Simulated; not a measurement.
# CH6Ge: geometry at several levels

The task, for CH6Ge: geometry at several levels.

Computed with an electronic-structure code (the levels named in each step, unless a step's input says otherwise).

**Measured values to compare with.**

From NIST CCCBDB Release 22 (SRD 101), experimental dipoles, for the gas of CH6Ge: dipole moment 0.643 D.

The results are compared with them further down.

### 1 Starting point

Bond lengths: C1–Ge2 1.958 Å, C1–H3 1.088 Å, C1–H4 1.086 Å, C1–H5 1.088 Å, Ge2–H6 1.494 Å, Ge2–H7 1.494 Å, Ge2–H8 1.494 Å. Angles: C1–Ge2–H6 111.4°, C1–Ge2–H7 111.4°, C1–Ge2–H8 111.4°, H6–Ge2–H7 107.5°, H6–Ge2–H8 107.5°, H7–Ge2–H8 107.5°, Ge2–C1–H3 110.7°, Ge2–C1–H4 110.8°, Ge2–C1–H5 110.7°, H3–C1–H4 108.1°, H3–C1–H5 108.2°, H4–C1–H5 108.1°.

As a file:

```xyz
8

C    -1.6279   -0.1896    0.0232
Ge    0.3171    0.0369   -0.0045
H    -2.0873    0.5094    0.7182
H    -1.8951   -1.1964    0.3308
H    -2.0503   -0.0139   -0.9636
H     0.6991    1.4229   -0.4114
H     0.9626   -0.9067   -0.9665
H     0.9150   -0.2160    1.3412
```

### 2 A rough first relaxation, PBE-D4/def2-SVP

This run stands in another session on the same molecule. It ended at:

```xyz
8

C    -1.6324   -0.1898    0.0232
Ge    0.3223    0.0376   -0.0046
H    -2.0922    0.5234    0.7343
H    -1.8955   -1.2189    0.3350
H    -2.0550   -0.0067   -0.9836
H     0.6952    1.4831   -0.4314
H     0.9705   -0.9535   -1.0087
H     0.9204   -0.2283    1.4033
```

### 3 Relaxation, r2SCAN-D4/def2-TZVPP

Contents of input.yaml:

```yaml
crystal:
  periodic: [false, false, false]
  atoms:
    - { symbol: C, position_ang: [-1.63236362, -0.18977475, 0.02318909] }
    - { symbol: Ge, position_ang: [0.322312, 0.03762118, -0.00458469] }
    - { symbol: H, position_ang: [-2.09224569, 0.52336295, 0.73430209] }
    - { symbol: H, position_ang: [-1.89548799, -1.21894741, 0.33504295] }
    - { symbol: H, position_ang: [-2.05496571, -0.00671907, -0.98360718] }
    - { symbol: H, position_ang: [0.6952038, 1.48312037, -0.43143653] }
    - { symbol: H, position_ang: [0.97048286, -0.95352572, -1.00866433] }
    - { symbol: H, position_ang: [0.92037436, -0.22834756, 1.40333863] }
basis:
  gaussian: { orbitals: def2-TZVPP }
hamiltonian:
  xc: r2scan
  dispersion: d4
relax:
  f_tol: 0.002
  max_steps: 150
```

Started as:

```sh
> dft run input.yaml --threads 4 --pin off --max-ram 10240MiB --backend cpu --events-out ev --progress --plain --runs-dir out
```

Output, cut to the lines that bear on the results:

```text
Warning: RAYON_NUM_THREADS=4 ignored (pool sized by the plan → 4); use --threads N
[...]
Functional definition: r2SCAN
[...]
892 factors; their error is unknown
[...]
mean field -57652.42091106 eV, -2118.6873902669 hartree, gradient 1.2e-5 eV, S^2 0.000000; 0 other end points of the search recorded, 0 dependent functions left out
[...]
reference -57652.42092203 eV, -2118.6873906701 hartree; 22, 22 occupied and 141, 141 virtual orbitals, 892 factors
relax step   1: F+E_penalty+E_count = -57652.44476093 eV  Δ(F+E_penalty+E_count) = +0.000e0 eV  max|allowed force component| = 5.161e-1 eV/Å  Δτ_max = 0.0000 Å  (27 SCF iters, accepted)
[...]
relax step   3: F+E_penalty+E_count = -57652.46953403 eV  Δ(F+E_penalty+E_count) = -1.409e-3 eV  max|allowed force component| = 5.246e-3 eV/Å  Δτ_max = 0.0054 Å  (31 SCF iters, accepted)
[...]
relax step   4: F+E_penalty+E_count = -57652.46953941 eV  Δ(F+E_penalty+E_count) = -5.383e-6 eV  max|allowed force component| = 1.207e-3 eV/Å  Δτ_max = 0.0018 Å  (31 SCF iters, accepted)
892 factors; their error is unknown
mean field -57652.44566546 eV, -2118.6882999745 hartree, gradient 2.0e-5 eV, S^2 0.000000; 1 other end points of the search recorded, 0 dependent functions left out
[...]
reference -57652.44567635 eV, -2118.6883003748 hartree; 22, 22 occupied and 141, 141 virtual orbitals, 892 factors
Total energy: -57652.46955030 eV, -2118.6891777262 hartree
Atom 0 at    -1.623943    -0.188694     0.023028 Å, force     0.000153    -0.000302     0.000142 eV/Å
Atom 1 at     0.315618     0.036812    -0.004473 Å, force     0.001207     0.000644    -0.000238 eV/Å
Atom 2 at    -2.075811     0.511114     0.725665 Å, force    -0.000402    -0.000558    -0.000267 eV/Å
Atom 3 at    -1.882073    -1.202922     0.326863 Å, force    -0.000923     0.000241    -0.000273 eV/Å
Atom 4 at    -2.039800    -0.005254    -0.967441 Å, force    -0.000392     0.000006     0.000610 eV/Å
Atom 5 at     0.681484     1.465552    -0.428915 Å, force     0.000358    -0.000271    -0.000025 eV/Å
Atom 6 at     0.953926    -0.945518    -0.995891 Å, force     0.000026     0.000115     0.000374 eV/Å
Atom 7 at     0.903909    -0.224301     1.388744 Å, force    -0.000027     0.000126    -0.000323 eV/Å
Dipole moment:    -0.152065    -0.017719     0.002173 e Å
```

Run time: 10 s. Hardware: 4 threads of Intel Xeon at 2.70GHz, shared host; peak memory 0.3 GiB.

The steps of the relaxation:

| step | E - E(step 1) (eV) | largest force component (eV/Å) |
| --- | --- | --- |
| 1 | 0.0000 | 0.5161 |
| 2 | -0.0234 | 0.1482 |
| 3 | -0.0248 | 0.0052 |
| 4 | -0.0248 | 0.0012 |

Step 1 is the start.

Before: Bond lengths: C1–Ge2 1.968 Å, C1–H3 1.107 Å, C1–H4 1.107 Å, C1–H5 1.107 Å, Ge2–H6 1.553 Å, Ge2–H7 1.553 Å, Ge2–H8 1.553 Å. Angles: C1–Ge2–H6 110.5°, C1–Ge2–H7 110.5°, C1–Ge2–H8 110.5°, H6–Ge2–H7 108.4°, H6–Ge2–H8 108.4°, H7–Ge2–H8 108.4°, Ge2–C1–H3 110.3°, Ge2–C1–H4 110.3°, Ge2–C1–H5 110.3°, H3–C1–H4 108.6°, H3–C1–H5 108.6°, H4–C1–H5 108.6°.

After: Bond lengths: C1–Ge2 1.953 Å, C1–H3 1.090 Å, C1–H4 1.090 Å, C1–H5 1.090 Å, Ge2–H6 1.535 Å, Ge2–H7 1.535 Å, Ge2–H8 1.535 Å. Angles: C1–Ge2–H6 110.4°, C1–Ge2–H7 110.4°, C1–Ge2–H8 110.4°, H6–Ge2–H7 108.5°, H6–Ge2–H8 108.5°, H7–Ge2–H8 108.5°, Ge2–C1–H3 110.3°, Ge2–C1–H4 110.3°, Ge2–C1–H5 110.3°, H3–C1–H4 108.6°, H3–C1–H5 108.6°, H4–C1–H5 108.6°.

### 4 Relaxation, B3LYP-D4/def2-TZVPP

input.yaml, as its differences from that of step 3:

```diff
@@ -14,3 +14,3 @@
 hamiltonian:
-  xc: r2scan
+  xc: { name: B3LYP }
   dispersion: d4
```

Started as:

```sh
> dft run input.yaml --threads 4 --pin off --max-ram 10240MiB --backend cpu --events-out ev --progress --plain --runs-dir out
```

Output, cut to the lines that bear on the results:

```text
Warning: RAYON_NUM_THREADS=4 ignored (pool sized by the plan → 4); use --threads N
[...]
Functional definition: B3LYP
[...]
923 factors; their error is unknown
[...]
mean field -57655.00231704 eV, -2118.7822551869 hartree, gradient 3.1e-5 eV, S^2 0.000000; 0 other end points of the search recorded, 0 dependent functions left out
[...]
reference -57655.00256611 eV, -2118.7822643403 hartree; 22, 22 occupied and 141, 141 virtual orbitals, 923 factors
relax step   1: F+E_penalty+E_count = -57655.16713021 eV  Δ(F+E_penalty+E_count) = +0.000e0 eV  max|allowed force component| = 5.414e-1 eV/Å  Δτ_max = 0.0000 Å  (25 SCF iters, accepted)
[...]
relax step   3: F+E_penalty+E_count = -57655.18757863 eV  Δ(F+E_penalty+E_count) = -1.429e-3 eV  max|allowed force component| = 1.751e-2 eV/Å  Δτ_max = 0.0052 Å  (30 SCF iters, accepted)
[...]
reference -57655.02272242 eV, -2118.7830050711 hartree; 22, 22 occupied and 141, 141 virtual orbitals, 923 factors
Total energy: -57655.18783696 eV, -2118.7890729184 hartree
Atom 0 at    -1.631579    -0.189605     0.023148 Å, force     0.001502     0.000154    -0.000014 eV/Å
Atom 1 at     0.320753     0.037442    -0.004560 Å, force    -0.001051    -0.000047    -0.000017 eV/Å
Atom 2 at    -2.082079     0.510151     0.725254 Å, force    -0.000021    -0.000100     0.000145 eV/Å
Atom 3 at    -1.888469    -1.203129     0.327017 Å, force    -0.000010    -0.000106    -0.000155 eV/Å
Atom 4 at    -2.046030    -0.006317    -0.966900 Å, force    -0.000054     0.000180     0.000020 eV/Å
Atom 5 at     0.688151     1.470655    -0.430144 Å, force    -0.000109     0.000156    -0.000179 eV/Å
Atom 6 at     0.961354    -0.947780    -0.999134 Å, force    -0.000109    -0.000276    -0.000044 eV/Å
Atom 7 at     0.911209    -0.224626     1.392899 Å, force    -0.000148     0.000039     0.000244 eV/Å
Dipole moment:    -0.144423    -0.016805     0.002053 e Å
```

Run time: 9.8 s. Hardware: 4 threads of Intel Xeon at 2.70GHz, shared host; peak memory 0.33 GiB.

Step by step:

| step | E - E(step 1) (eV) | largest force component (eV/Å) |
| --- | --- | --- |
| 1 | 0.0000 | 0.5414 |
| 2 | -0.0190 | 0.1943 |
| 3 | -0.0204 | 0.0175 |
| 4 | -0.0205 | 0.0015 |

Step 1 is the start.

Before: Bond lengths: C1–Ge2 1.968 Å, C1–H3 1.107 Å, C1–H4 1.107 Å, C1–H5 1.107 Å, Ge2–H6 1.553 Å, Ge2–H7 1.553 Å, Ge2–H8 1.553 Å. Angles: C1–Ge2–H6 110.5°, C1–Ge2–H7 110.5°, C1–Ge2–H8 110.5°, H6–Ge2–H7 108.4°, H6–Ge2–H8 108.4°, H7–Ge2–H8 108.4°, Ge2–C1–H3 110.3°, Ge2–C1–H4 110.3°, Ge2–C1–H5 110.3°, H3–C1–H4 108.6°, H3–C1–H5 108.6°, H4–C1–H5 108.6°.

After: Bond lengths: C1–Ge2 1.966 Å, C1–H3 1.089 Å, C1–H4 1.089 Å, C1–H5 1.089 Å, Ge2–H6 1.540 Å, Ge2–H7 1.540 Å, Ge2–H8 1.540 Å. Angles: C1–Ge2–H6 110.4°, C1–Ge2–H7 110.4°, C1–Ge2–H8 110.4°, H6–Ge2–H7 108.5°, H6–Ge2–H8 108.5°, H7–Ge2–H8 108.5°, Ge2–C1–H3 110.2°, Ge2–C1–H4 110.2°, Ge2–C1–H5 110.2°, H3–C1–H4 108.7°, H3–C1–H5 108.7°, H4–C1–H5 108.7°.

### 5 Geometries side by side

```tsv
level	C1–Ge2 (Å)	rotational constants (MHz)	dipole (D)	CPU time
r2SCAN-D4/def2-TZVPP	1.9528	53669, 8609.8, 8609.8	0.74	34 s
B3LYP-D4/def2-TZVPP	1.9657	53468, 8511.7, 8511.7	0.70	32 s
```

Constants are for the commonest isotopes at the equilibrium geometry; times are CPU times of the relaxations.

### 6 Summary of results

| quantity | value |
| --- | --- |
| C1–Ge2 at B3LYP-D4/def2-TZVPP | 1.966 Å |

In words: The C–Ge distance spreads over 0.013 Å, from r2SCAN-D4/def2-TZVPP (shortest) to B3LYP-D4/def2-TZVPP. Measured dipole moment of CH6Ge: 0.643 D (NIST CCCBDB Release 22 (SRD 101), experimental dipoles). This calculation gives 0.70 D (+8.6 %). That is B3LYP-D4/def2-TZVPP.
